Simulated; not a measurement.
# The first electron to leave Ba¹⁰⁺

Aim: remove one electron from each of the outer sub-shells of Ba¹⁰⁺ ([Kr] 4d10) in turn, let the ion relax, and find the cheapest removal. The parent's configuration is the lowest that an earlier search found at this level.

Program: a radial shooting solver on a logarithmic mesh, Libxc functionals. Level of theory: non-relativistic Kohn-Sham, PBE, spin-polarised, spherical densities, point nucleus; open shells are filled with parallel spins first. These are calculated values, not measurements, unless marked.

3 further runs of the same task are left out: 1 that didn't finish, 2 set aside as unsound or not needed.

### 1 The atom as given

```
element       : barium (Z = 56)
charge        : +10
electrons     : 46
configuration : [Kr] 4d10
```

The outer shells:

Ba¹⁰⁺
```
[Kr] core
4d [↑↓][↑↓][↑↓][↑↓][↑↓]
```

In the logs a row gives level, spin channel, occupation and eigenvalue; Etot, Ekin, Encl (electron-nucleus), Eh (Hartree) and Exc are energies, all in hartree; err is the last residual, it the number of iterations.

### 2 The parent, Ba¹⁰⁺

The parent was computed earlier with the same settings: E = -7860.626437 hartree. Its outer levels (eV):

```
level  occupation  energy (eV)
   2s           2      -5614.3
   2p           6      -5305.9
   3s           2      -1296.9
   3p           6      -1165.0
   3d          10      -919.50
   4s           2      -364.51
   4p           6      -316.00
   4d          10      -231.22
```

### 3 Remove 4d: [Kr] 4d9

Input:

```text
Z 56
configuration [Kr] 4d9
relativity non-relativistic
functional pbe,pbe
spin polarised
nucleus point
```

The log of the run:

```text
1s      1   1.0000       -1313.69723778
2s      1   1.0000        -207.57631124
2p      1   3.0000        -196.24395077
3s      1   1.0000         -48.85476136
3p      1   3.0000         -44.01013227
3d      1   5.0000         -35.00121533
4s      1   1.0000         -14.46908888
4p      1   3.0000         -12.67521500
4d      1   5.0000          -9.53254071
1s      2   1.0000       -1313.69704575
2s      2   1.0000        -207.55847717
2p      2   3.0000        -196.23061549
3s      2   1.0000         -48.84658078
3p      2   3.0000         -44.00093874
3d      2   5.0000         -34.98685608
4s      2   1.0000         -14.42182391
4p      2   3.0000         -12.62846267
4d      2   4.0000          -9.48727074
Etot -7851.636308708239
Ekin 7849.278791807276
Encl -18301.829426833836
Eh 2786.4849763829125
Exc -185.57065006459086
err 2.2074893720893524e-09
it 15
```

E − E(parent) = 244.63 eV.

### 4 Remove 4p: [Ar] 3d10 4s2 4p5 4d10

Input:

```text
Z 56
configuration [Ar] 3d10 4s2 4p5 4d10
relativity non-relativistic
functional pbe,pbe
spin polarised
nucleus point
```

The log of the run:

```text
1s      1   1.0000       -1313.83059162
2s      1   1.0000        -207.61685158
2p      1   3.0000        -196.29675479
3s      1   1.0000         -48.90424219
3p      1   3.0000         -44.06075808
3d      1   5.0000         -35.04469182
4s      1   1.0000         -14.50025780
4p      1   3.0000         -12.70526516
4d      1   5.0000          -9.55866259
1s      2   1.0000       -1313.81612704
2s      2   1.0000        -207.60867150
2p      2   3.0000        -196.28325870
3s      2   1.0000         -48.89183074
3p      2   3.0000         -44.04614098
3d      2   5.0000         -35.03021354
4s      2   1.0000         -14.44761242
4p      2   2.0000         -12.65392653
4d      2   5.0000          -9.51174642
Etot -7848.494619744356
Ekin 7846.1384205292625
Encl -18293.71175885899
Eh 2784.5218898091443
Exc -185.44317122377404
err 6.118832505221556e-09
it 14
```

E − E(parent) = 330.12 eV.

### 5 Remove 4s: [Ar] 3d10 4s1 4p6 4d10

Input:

```text
Z 56
configuration [Ar] 3d10 4s1 4p6 4d10
relativity non-relativistic
functional pbe,pbe
spin polarised
nucleus point
```

The log of the run:

```text
1s      1   1.0000       -1313.83279378
2s      1   1.0000        -207.63034807
2p      1   3.0000        -196.30423792
3s      1   1.0000         -48.92590721
3p      1   3.0000         -44.08115323
3d      1   5.0000         -35.06497559
4s      1   1.0000         -14.51339932
4p      1   3.0000         -12.71753624
4d      1   5.0000          -9.56983050
1s      2   1.0000       -1313.81665105
2s      2   1.0000        -207.61855433
2p      2   3.0000        -196.29216351
3s      2   1.0000         -48.91087969
3p      2   3.0000         -44.06570665
3d      2   5.0000         -35.05017814
4s      2   0.0000         -14.45848499
4p      2   3.0000         -12.66479111
4d      2   5.0000          -9.52229817
Etot -7846.700929615061
Ekin 7844.345498467902
Encl -18289.532377135554
Eh 2783.884082200288
Exc -185.39813314769543
err 1.0623412220806753e-08
it 14
```

E − E(parent) = 378.93 eV.

### 6 Remove 3d: [Ar] 3d9 4s2 4p6 4d10

Input:

```text
Z 56
configuration [Ar] 3d9 4s2 4p6 4d10
relativity non-relativistic
functional pbe,pbe
spin polarised
nucleus point
```

The log of the run:

```text
1s      1   1.0000       -1315.34260110
2s      1   1.0000        -209.26604098
2p      1   3.0000        -197.94074119
3s      1   1.0000         -49.89197118
3p      1   3.0000         -45.08898239
3d      1   5.0000         -36.22448262
4s      1   1.0000         -14.67490873
4p      1   3.0000         -12.87247960
4d      1   5.0000          -9.71409663
1s      2   1.0000       -1315.34144805
2s      2   1.0000        -209.16416689
2p      2   3.0000        -197.86660118
3s      2   1.0000         -49.78841611
3p      2   3.0000         -44.98048016
3d      2   4.0000         -36.09349913
4s      2   1.0000         -14.65985716
4p      2   3.0000         -12.85761130
4d      2   5.0000          -9.69905809
Etot -7825.689294686312
Ekin 7823.341694499949
Encl -18211.637603480027
Eh 2746.5180541801806
Exc -183.91143988641335
err 3.589658105103843e-09
it 15
```

E − E(parent) = 950.69 eV.

### 7 All runs together

| case | final configuration | Δ-SCF (eV) | −ε of the level emptied (eV) |
| --- | --- | --- | --- |
| remove 4d | [Kr] 4d9 | 244.63 | 231.22 |
| remove 4p | [Ar] 3d10 4s2 4p5 4d10 | 330.12 | 316.00 |
| remove 4s | [Ar] 3d10 4s1 4p6 4d10 | 378.93 | 364.51 |
| remove 3d | [Ar] 3d9 4s2 4p6 4d10 | 950.69 | 919.50 |

Removal from 4d costs least (244.63 eV), ahead of 4p (330.12 eV). 4d is also the highest occupied level of the parent. NIST lists 241 eV (theoretical), between the same two configurations. Relativity is left out here, which matters for elements this heavy. Open shells are spherical and high-spin; term and fine-structure splittings are not resolved.

Cost: 5 timed runs behind this needed 0.12 s of wall time each, on one thread (processor not recorded).
